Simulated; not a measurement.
# C₂H₁₀Al₂S₂: single points with varied inputs

How do the results and run time of C₂H₁₀Al₂S₂ respond when the settings are drawn wide?

The runs use an electronic-structure code, Gaussian basis; the settings change from run to run.

## Step 1: The geometry

The structure was relaxed beforehand with PBE0-D4 in a triple-zeta def2 set.

SMILES `[CH3][Al@H-]1[SH+][Al@@H-]([CH3])[SH+]1`, 16 atoms, charge 0, spin multiplicity 1.

Atoms are counted from 1 here; the program's logs count them from 0.

Bond lengths: C1–Al2 1.952 Å, C1–H7 1.094 Å, C1–H8 1.094 Å, C1–H9 1.094 Å, Al2–S3 2.378 Å, Al2–S6 2.378 Å, Al2–H10 1.583 Å, S3–Al4 2.378 Å, S3–H11 1.345 Å, Al4–C5 1.952 Å, Al4–S6 2.378 Å, Al4–H12 1.583 Å, C5–H13 1.094 Å, C5–H14 1.094 Å, C5–H15 1.094 Å, S6–H16 1.345 Å. Angles: Al2–C1–H7 112.4°, Al2–C1–H8 111.1°, Al2–C1–H9 111.1°, H7–C1–H8 107.4°, H7–C1–H9 107.4°, H8–C1–H9 107.3°, C1–Al2–S3 109.7°, C1–Al2–S6 109.7°, C1–Al2–H10 127.1°, S3–Al2–S6 95.6°, S3–Al2–H10 105.1°, S6–Al2–H10 105.1°, Al2–S3–Al4 83.5°, Al2–S3–H11 95.3°, Al4–S3–H11 95.3°, S3–Al4–C5 109.7°, S3–Al4–S6 95.6°, S3–Al4–H12 105.1° and more.

## Step 2: rPW86-PBE/cc-pVTZ

Options: the search for lower states set to full.

Input file in.yaml:

```yaml
crystal:
  periodic: [false, false, false]
  atoms:
    - {symbol: C, position_ang: [0.314211, -2.820607, -0.111985]}
    - {symbol: Al, position_ang: [1.386017, -1.197773, 0.059846]}
    - {symbol: S, position_ang: [0.823690, 0.320338, -1.681616]}
    - {symbol: Al, position_ang: [0.346721, 1.794239, 0.122180]}
    - {symbol: C, position_ang: [-1.502313, 2.408470, -0.003055]}
    - {symbol: S, position_ang: [0.527799, 0.144507, 1.824872]}
    - {symbol: H, position_ang: [-0.756107, -2.606264, -0.191543]}
    - {symbol: H, position_ang: [0.601329, -3.388939, -1.001917]}
    - {symbol: H, position_ang: [0.453297, -3.476927, 0.752491]}
    - {symbol: H, position_ang: [2.960093, -1.103290, 0.197582]}
    - {symbol: H, position_ang: [-0.440954, -0.116153, -1.821973]}
    - {symbol: H, position_ang: [1.642187, 2.690639, 0.276608]}
    - {symbol: H, position_ang: [-1.640705, 3.065110, -0.867399]}
    - {symbol: H, position_ang: [-1.788819, 2.976933, 0.886991]}
    - {symbol: H, position_ang: [-2.210349, 1.580065, -0.104468]}
    - {symbol: H, position_ang: [-0.738798, -0.293147, 1.707686]}
basis:
  gaussian: {orbitals: cc-pVTZ}
hamiltonian: {xc: {name: rPW86-PBE}}
scf: {lower_state_search: full}
output: {forces: true}
```

Command:

```sh
dft run in.yaml --threads 4 --pin off --events-out ev --progress --plain --max-ram 11315MiB
```

Log:

```text
Functional definition: rPW86-PBE
  name "rPW86-PBE"
  cite "Murray, Lee & Langreth, J. Chem. Theory Comput. 5, 2754 (2009) doi:10.1021/ct900365q"
  cite "Perdew, Burke & Ernzerhof, Phys. Rev. Lett. 77, 3865 (1996) doi:10.1103/PhysRevLett.77.3865"
  parent pbe
  exchange = rpw86_x
  correlation = pbe_c
2010 factors; their error is unknown
mean field evaluation 1: about -37126.3778 eV, gradient 9.6e1 eV
mean field evaluation 2: about -37090.3480 eV, gradient 1.3e2 eV
mean field evaluation 4: about -37147.0186 eV, gradient 1.3e1 eV
mean field evaluation 8: about -37147.4882 eV, gradient 2.4e-1 eV
mean field evaluation 16: about -37147.4351 eV, gradient 2.5e-4 eV
mean field -37147.43512744 eV, -1365.1430614975 hartree, gradient 3.3e-5 eV, S^2 0.000000; 0 other end points of the search recorded, 0 dependent functions left out
the calculation of the forces begins
reference -37147.43527973 eV, -1365.1430670941 hartree; 40, 40 occupied and 296, 296 virtual orbitals, 2010 factors
Total energy: -37147.43527973 eV, -1365.1430670941 hartree
Atom 0 at     0.314211    -2.820607    -0.111985 Å, force    -0.068141    -0.168765    -0.014215 eV/Å
Atom 1 at     1.386017    -1.197773     0.059846 Å, force     0.264118    -0.133382     0.015858 eV/Å
Atom 2 at     0.823690     0.320338    -1.681616 Å, force     0.253849     0.096065    -0.388593 eV/Å
Atom 3 at     0.346721     1.794239     0.122180 Å, force     0.124095     0.267409     0.024129 eV/Å
Atom 4 at    -1.502313     2.408470    -0.003055 Å, force    -0.158202     0.090812    -0.008861 eV/Å
Atom 5 at     0.527799     0.144507     1.824872 Å, force     0.184207     0.054749     0.432978 eV/Å
Atom 6 at    -0.756107    -2.606264    -0.191543 Å, force    -0.089248     0.001276    -0.007484 eV/Å
Atom 7 at     0.601329    -3.388939    -1.001917 Å, force     0.012247    -0.064440    -0.068249 eV/Å
Atom 8 at     0.453297    -3.476927     0.752491 Å, force     0.001233    -0.070959     0.062565 eV/Å
Atom 9 at     2.960093    -1.103290     0.197582 Å, force     0.064064     0.000008     0.005188 eV/Å
Atom 10 at    -0.440954    -0.116153    -1.821973 Å, force    -0.244778    -0.083557    -0.061590 eV/Å
Atom 11 at     1.642187     2.690639     0.276608 Å, force     0.050374     0.039333     0.006018 eV/Å
Atom 12 at    -1.640705     3.065110    -0.867399 Å, force    -0.031258     0.060660    -0.065627 eV/Å
Atom 13 at    -1.788819     2.976933     0.886991 Å, force    -0.042272     0.054096     0.065196 eV/Å
Atom 14 at    -2.210349     1.580065    -0.104468 Å, force    -0.069237    -0.056053    -0.008660 eV/Å
Atom 15 at    -0.738798    -0.293147     1.707686 Å, force    -0.251051    -0.087249     0.011347 eV/Å
Dipole moment:    -0.514396    -0.177616    -0.052420 e Å
```

It took 17 s on 4 threads of Arm Neoverse V2, shared host; peak memory 0.72 GiB.

Largest force 0.474 eV/Å, dipole 2.63 D.

## Step 3: SVWN5/6-31G*

This run has atoms shaken by 0.03 Å.

Input file in.yaml:

```yaml
crystal:
  periodic: [false, false, false]
  atoms:
    - {symbol: C, position_ang: [0.369511, -2.800288, -0.141033]}
    - {symbol: Al, position_ang: [1.393140, -1.205120, 0.110050]}
    - {symbol: S, position_ang: [0.880423, 0.360414, -1.649784]}
    - {symbol: Al, position_ang: [0.360113, 1.821065, 0.142434]}
    - {symbol: C, position_ang: [-1.484592, 2.379470, -0.042193]}
    - {symbol: S, position_ang: [0.526183, 0.126299, 1.814292]}
    - {symbol: H, position_ang: [-0.837218, -2.589512, -0.215131]}
    - {symbol: H, position_ang: [0.598660, -3.359965, -1.017071]}
    - {symbol: H, position_ang: [0.503841, -3.505888, 0.773204]}
    - {symbol: H, position_ang: [2.926534, -1.103909, 0.171364]}
    - {symbol: H, position_ang: [-0.410213, -0.135727, -1.810193]}
    - {symbol: H, position_ang: [1.657198, 2.708773, 0.323103]}
    - {symbol: H, position_ang: [-1.675157, 3.032614, -0.887973]}
    - {symbol: H, position_ang: [-1.768295, 2.977562, 0.887697]}
    - {symbol: H, position_ang: [-2.244250, 1.581703, -0.096082]}
    - {symbol: H, position_ang: [-0.766875, -0.216288, 1.680209]}
basis:
  gaussian: {orbitals: "6-31G*"}
hamiltonian: {xc: {name: SVWN5}}
```

Launched as before.

Log:

```text
Functional definition: SVWN5
  name "SVWN5"
  cite "Dirac, Proc. Camb. Phil. Soc. 26, 376 (1930) doi:10.1017/S0305004100016108"
  cite "Slater, Phys. Rev. 81, 385 (1951) doi:10.1103/PhysRev.81.385"
  cite "Vosko, Wilk & Nusair, Can. J. Phys. 58, 1200 (1980) doi:10.1139/p80-159"
  exchange = slater_x
  correlation = vwn5_c
1618 factors; their error is unknown
mean field evaluation 1: about -36934.9436 eV, gradient 7.8e1 eV
mean field evaluation 2: about -36910.8537 eV, gradient 1.1e2 eV
mean field evaluation 4: about -36949.7526 eV, gradient 7.7e0 eV
mean field evaluation 8: about -36949.9304 eV, gradient 1.6e-1 eV
mean field evaluation 16: about -36949.8577 eV, gradient 3.7e-4 eV
mean field -36949.85768927 eV, -1357.8822245674 hartree, gradient 3.3e-5 eV, S^2 0.000000; 0 other end points of the search recorded, 0 dependent functions left out
reference -36949.85773905 eV, -1357.8822263969 hartree; 40, 40 occupied and 86, 86 virtual orbitals, 1618 factors
Total energy: -36949.85773905 eV, -1357.8822263969 hartree
```

It took 1.1 s on 4 threads of Arm Neoverse V2, shared host.

## Step 4: SVWN5/aug-cc-pVDZ

Set apart from the defaults: atoms shaken by 0.03 Å, high accuracy.

Input file in.yaml:

```yaml
crystal:
  periodic: [false, false, false]
  atoms:
    - {symbol: C, position_ang: [0.288419, -2.780805, -0.120091]}
    - {symbol: Al, position_ang: [1.341069, -1.196059, 0.080571]}
    - {symbol: S, position_ang: [0.827736, 0.340617, -1.675395]}
    - {symbol: Al, position_ang: [0.381032, 1.804924, 0.089947]}
    - {symbol: C, position_ang: [-1.516058, 2.424721, 0.029262]}
    - {symbol: S, position_ang: [0.504430, 0.169621, 1.760513]}
    - {symbol: H, position_ang: [-0.718213, -2.593345, -0.229043]}
    - {symbol: H, position_ang: [0.594121, -3.438589, -0.969429]}
    - {symbol: H, position_ang: [0.501936, -3.488000, 0.736310]}
    - {symbol: H, position_ang: [2.960291, -1.120663, 0.228509]}
    - {symbol: H, position_ang: [-0.453859, -0.132730, -1.849924]}
    - {symbol: H, position_ang: [1.664132, 2.752369, 0.309662]}
    - {symbol: H, position_ang: [-1.657620, 3.090928, -0.879636]}
    - {symbol: H, position_ang: [-1.773286, 2.953764, 0.862603]}
    - {symbol: H, position_ang: [-2.187060, 1.557810, -0.109583]}
    - {symbol: H, position_ang: [-0.754724, -0.289870, 1.691713]}
basis:
  gaussian: {orbitals: aug-cc-pVDZ}
hamiltonian: {xc: {name: SVWN5}}
accuracy: high
output: {forces: true}
```

Launched as before.

Log:

```text
Functional definition: SVWN5
  name "SVWN5"
  cite "Dirac, Proc. Camb. Phil. Soc. 26, 376 (1930) doi:10.1017/S0305004100016108"
  cite "Slater, Phys. Rev. 81, 385 (1951) doi:10.1103/PhysRev.81.385"
  cite "Vosko, Wilk & Nusair, Can. J. Phys. 58, 1200 (1980) doi:10.1139/p80-159"
  exchange = slater_x
  correlation = vwn5_c
4871 factors; integrals over basis functions are off by at most 4.0e-9 eV
mean field evaluation 1: about -36927.5299 eV, gradient 9.9e1 eV
mean field evaluation 2: about -36881.5711 eV, gradient 1.4e2 eV
mean field evaluation 4: about -36951.2278 eV, gradient 1.5e1 eV
mean field evaluation 8: about -36951.9239 eV, gradient 3.0e-1 eV
mean field evaluation 16: about -36951.9243 eV, gradient 9.9e-5 eV
mean field -36951.92427265 eV, -1357.9581701060 hartree, gradient 2.8e-8 eV, S^2 0.000000; 0 other end points of the search recorded, 0 dependent functions left out
the calculation of the forces begins
reference -36951.92428796 eV, -1357.9581706687 hartree; 40, 40 occupied and 204, 204 virtual orbitals, 4871 factors
Total energy: -36951.92428796 eV, -1357.9581706687 hartree
Atom 0 at     0.288419    -2.780805    -0.120091 Å, force     3.118815    -1.835500     0.408023 eV/Å
Atom 1 at     1.341069    -1.196059     0.080571 Å, force     0.943796     0.141097    -0.263741 eV/Å
Atom 2 at     0.827736     0.340617    -1.675395 Å, force     0.018019    -0.188450    -0.364845 eV/Å
Atom 3 at     0.381032     1.804924     0.089947 Å, force    -0.702076     0.681964     0.059529 eV/Å
Atom 4 at    -1.516058     2.424721     0.029262 Å, force     1.519006    -1.497224    -3.717196 eV/Å
Atom 5 at     0.504430     0.169621     1.760513 Å, force     0.691024     0.147219     0.750319 eV/Å
Atom 6 at    -0.718213    -2.593345    -0.229043 Å, force    -3.133795     0.431877    -0.093881 eV/Å
Atom 7 at     0.594121    -3.438589    -0.969429 Å, force     0.032581     0.421431    -0.153381 eV/Å
Atom 8 at     0.501936    -3.488000     0.736310 Å, force    -0.433222     0.568898    -0.131718 eV/Å
Atom 9 at     2.960291    -1.120663     0.228509 Å, force    -0.323602     0.034408    -0.023379 eV/Å
Atom 10 at    -0.453859    -0.132730    -1.849924 Å, force     0.089323     0.120275     0.068627 eV/Å
Atom 11 at     1.664132     2.752369     0.309662 Å, force    -0.031173    -0.178242    -0.073129 eV/Å
Atom 12 at    -1.657620     3.090928    -0.879636 Å, force     0.070706    -0.406355     0.605504 eV/Å
Atom 13 at    -1.773286     2.953764     0.862603 Å, force    -0.976897     1.828157     2.971847 eV/Å
Atom 14 at    -2.187060     1.557810    -0.109583 Å, force    -0.143866    -0.092386     0.067318 eV/Å
Atom 15 at    -0.754724    -0.289870     1.691713 Å, force    -0.738641    -0.177167    -0.109898 eV/Å
Dipole moment:    -0.522701    -0.247666    -0.058972 e Å
```

It took 25 s on 4 threads of Arm Neoverse V2, shared host; peak memory 2 GiB.

Largest force 4.286 eV/Å, dipole 2.79 D.

## Step 5: MP2/6-31++G**

Options: correlated electrons set to outside_noble_gas, the search for lower states set to full.

Input file in.yaml:

```yaml
crystal:
  periodic: [false, false, false]
  atoms:
    - {symbol: C, position_ang: [0.314211, -2.820607, -0.111985]}
    - {symbol: Al, position_ang: [1.386017, -1.197773, 0.059846]}
    - {symbol: S, position_ang: [0.823690, 0.320338, -1.681616]}
    - {symbol: Al, position_ang: [0.346721, 1.794239, 0.122180]}
    - {symbol: C, position_ang: [-1.502313, 2.408470, -0.003055]}
    - {symbol: S, position_ang: [0.527799, 0.144507, 1.824872]}
    - {symbol: H, position_ang: [-0.756107, -2.606264, -0.191543]}
    - {symbol: H, position_ang: [0.601329, -3.388939, -1.001917]}
    - {symbol: H, position_ang: [0.453297, -3.476927, 0.752491]}
    - {symbol: H, position_ang: [2.960093, -1.103290, 0.197582]}
    - {symbol: H, position_ang: [-0.440954, -0.116153, -1.821973]}
    - {symbol: H, position_ang: [1.642187, 2.690639, 0.276608]}
    - {symbol: H, position_ang: [-1.640705, 3.065110, -0.867399]}
    - {symbol: H, position_ang: [-1.788819, 2.976933, 0.886991]}
    - {symbol: H, position_ang: [-2.210349, 1.580065, -0.104468]}
    - {symbol: H, position_ang: [-0.738798, -0.293147, 1.707686]}
basis:
  gaussian: {orbitals: "6-31++G**"}
hamiltonian: {xc: {name: HF}}
correlation: {method: mp2, electrons: outside_noble_gas}
scf: {lower_state_search: full}
output: {forces: true}
```

Same command.

Log:

```text
Functional definition: HF
  name "HF"
  cite "Fock, Z. Phys. 61, 126 (1930) doi:10.1007/BF01340294"
  parent pbe
  exchange = exact_x
  correlation = 0
1662 factors; integrals over basis functions are off by at most 1.4e-3 eV
mean field evaluation 1: about -37016.5686 eV, gradient 4.4e1 eV
mean field evaluation 2: about -37016.6541 eV, gradient 4.4e1 eV
mean field evaluation 4: about -37022.1513 eV, gradient 3.5e0 eV
mean field evaluation 8: about -37022.2226 eV, gradient 1.9e-1 eV
mean field -37022.22279580 eV, -1360.5415931819 hartree, gradient 5.4e-6 eV, S^2 0.000000; 0 other end points of the search recorded, 0 dependent functions left out
22 core orbitals not correlated: weight in the atoms' cores, before any rotation towards them, 1.000 or more for the frozen orbitals, at most 0.000 for the correlated occupied ones
reference -37022.22279580 eV, -1360.5415931819 hartree; 18, 18 occupied and 150, 150 virtual orbitals, 1662 factors
second order -18.95469864 eV of doubles, -0.00000000 eV of singles
the calculation of the forces begins
Total energy: -37041.17749444 eV, -1361.2381655088 hartree
Atom 0 at     0.314211    -2.820607    -0.111985 Å, force    -0.118525    -0.147378    -0.017397 eV/Å
Atom 1 at     1.386017    -1.197773     0.059846 Å, force     0.293291     0.174938     0.033840 eV/Å
Atom 2 at     0.823690     0.320338    -1.681616 Å, force    -0.294314    -0.104520     0.096291 eV/Å
Atom 3 at     0.346721     1.794239     0.122180 Å, force     0.338198     0.043113     0.031006 eV/Å
Atom 4 at    -1.502313     2.408470    -0.003055 Å, force    -0.184513     0.042965    -0.013482 eV/Å
Atom 5 at     0.527799     0.144507     1.824872 Å, force    -0.273508    -0.092084    -0.154254 eV/Å
Atom 6 at    -0.756107    -2.606264    -0.191543 Å, force     0.055312    -0.027636     0.003264 eV/Å
Atom 7 at     0.601329    -3.388939    -1.001917 Å, force    -0.032302     0.022420     0.061913 eV/Å
Atom 8 at     0.453297    -3.476927     0.752491 Å, force    -0.021662     0.028777    -0.063933 eV/Å
Atom 9 at     2.960093    -1.103290     0.197582 Å, force    -0.103141    -0.009735    -0.009462 eV/Å
Atom 10 at    -0.440954    -0.116153    -1.821973 Å, force     0.212703     0.075258    -0.054132 eV/Å
Atom 11 at     1.642187     2.690639     0.276608 Å, force    -0.087060    -0.056134    -0.010416 eV/Å
Atom 12 at    -1.640705     3.065110    -0.867399 Å, force    -0.010711    -0.039900     0.060619 eV/Å
Atom 13 at    -1.788819     2.976933     0.886991 Å, force    -0.000056    -0.033561    -0.065213 eV/Å
Atom 14 at    -2.210349     1.580065    -0.104468 Å, force     0.026422     0.055804     0.005042 eV/Å
Atom 15 at    -0.738798    -0.293147     1.707686 Å, force     0.199865     0.067674     0.096313 eV/Å
Dipole moment:    -0.539287    -0.186215    -0.054965 e Å
```

Run time: 8.5 s. Hardware: 4 threads of Arm Neoverse V2, shared host; peak memory 0.62 GiB.

Largest force 0.343 eV/Å, dipole 2.75 D.

## Step 6: B2GP-PLYP/def2-TZVPP

Options: density fitting with cc-pVTZ-jkfit.

in.yaml: that of step 5 with these lines changed.

```diff
@@ -20,6 +20,4 @@
 basis:
-  gaussian: {orbitals: "6-31++G**"}
-hamiltonian: {xc: {name: HF}}
-correlation: {method: mp2, electrons: outside_noble_gas}
-scf: {lower_state_search: full}
+  gaussian: {orbitals: def2-TZVPP, fitting: {mean_field: cc-pVTZ-jkfit}}
+hamiltonian: {xc: {name: B2GP-PLYP}}
 output: {forces: true}
```

Launched as before.

Log:

```text
Functional definition: B2GP-PLYP
  name "B2GP-PLYP"
  cite "Karton, Tarnopolsky, Lamère, Schatz & Martin, J. Phys. Chem. A 112, 12868 (2008) doi:10.1021/jp801805p"
  cite "Becke, Phys. Rev. A 38, 3098 (1988) doi:10.1103/PhysRevA.38.3098"
  cite "Lee, Yang & Parr, Phys. Rev. B 37, 785 (1988) doi:10.1103/PhysRevB.37.785"
  parameter a = 0.65
  parameter c = 0.36
  exchange = (1 - a)*b88_x + a*exact_x
  correlation = (1 - c)*lyp_c + c*(mp2_os + mp2_ss)
942 factors; integrals over basis functions are off by at most 1.3e0 eV
mean field evaluation 1: about -37070.3708 eV, gradient 5.3e1 eV
mean field evaluation 2: about -37070.3679 eV, gradient 5.3e1 eV
mean field evaluation 4: about -37077.0108 eV, gradient 3.0e0 eV
mean field evaluation 8: about -37077.0452 eV, gradient 5.3e-2 eV
mean field evaluation 16: about -37077.0452 eV, gradient 2.0e-6 eV
mean field -37077.04522104 eV, -1362.5562801493 hartree, gradient 2.0e-6 eV, S^2 0.000000; 0 other end points of the search recorded, 0 dependent functions left out
22 core orbitals not correlated: weight in the atoms' cores, before any rotation towards them, 1.000 or more for the frozen orbitals, at most 0.000 for the correlated occupied ones
reference -37077.04539437 eV, -1362.5562865189 hartree; 18, 18 occupied and 330, 330 virtual orbitals, 942 factors
second order -28.30603055 eV of doubles, -0.00000000 eV of singles
the calculation of the forces begins
Total energy: -37087.23556537 eV, -1362.9307683960 hartree
Atom 0 at     0.314211    -2.820607    -0.111985 Å, force    -0.059844    -0.138112    -0.011979 eV/Å
Atom 1 at     1.386017    -1.197773     0.059846 Å, force     0.203708    -0.071718     0.013895 eV/Å
Atom 2 at     0.823690     0.320338    -1.681616 Å, force    -0.181070    -0.061710    -0.069551 eV/Å
Atom 3 at     0.346721     1.794239     0.122180 Å, force     0.114818     0.181699     0.019089 eV/Å
Atom 4 at    -1.502313     2.408470    -0.003055 Å, force    -0.132663     0.071850    -0.007659 eV/Å
Atom 5 at     0.527799     0.144507     1.824872 Å, force    -0.189936    -0.066907     0.031607 eV/Å
Atom 6 at    -0.756107    -2.606264    -0.191543 Å, force     0.143839    -0.038914     0.010166 eV/Å
Atom 7 at     0.601329    -3.388939    -1.001917 Å, force    -0.049520     0.061498     0.120935 eV/Å
Atom 8 at     0.453297    -3.476927     0.752491 Å, force    -0.029098     0.073667    -0.120822 eV/Å
Atom 9 at     2.960093    -1.103290     0.197582 Å, force    -0.150448    -0.020650    -0.013988 eV/Å
Atom 10 at    -0.440954    -0.116153    -1.821973 Å, force     0.176485     0.061485     0.002598 eV/Å
Atom 11 at     1.642187     2.690639     0.276608 Å, force    -0.130996    -0.076719    -0.015143 eV/Å
Atom 12 at    -1.640705     3.065110    -0.867399 Å, force     0.000761    -0.083398     0.117918 eV/Å
Atom 13 at    -1.788819     2.976933     0.886991 Å, force     0.021203    -0.071238    -0.123827 eV/Å
Atom 14 at    -2.210349     1.580065    -0.104468 Å, force     0.088984     0.119255     0.013510 eV/Å
Atom 15 at    -0.738798    -0.293147     1.707686 Å, force     0.173775     0.059913     0.033250 eV/Å
Dipole moment:    -0.508470    -0.175573    -0.051827 e Å
```

Wall time 29 s (4 threads of Arm Neoverse V2, shared host); peak memory 1.1 GiB.

Largest force 0.216 eV/Å, dipole 2.60 D.

[end of part 1 of 2]
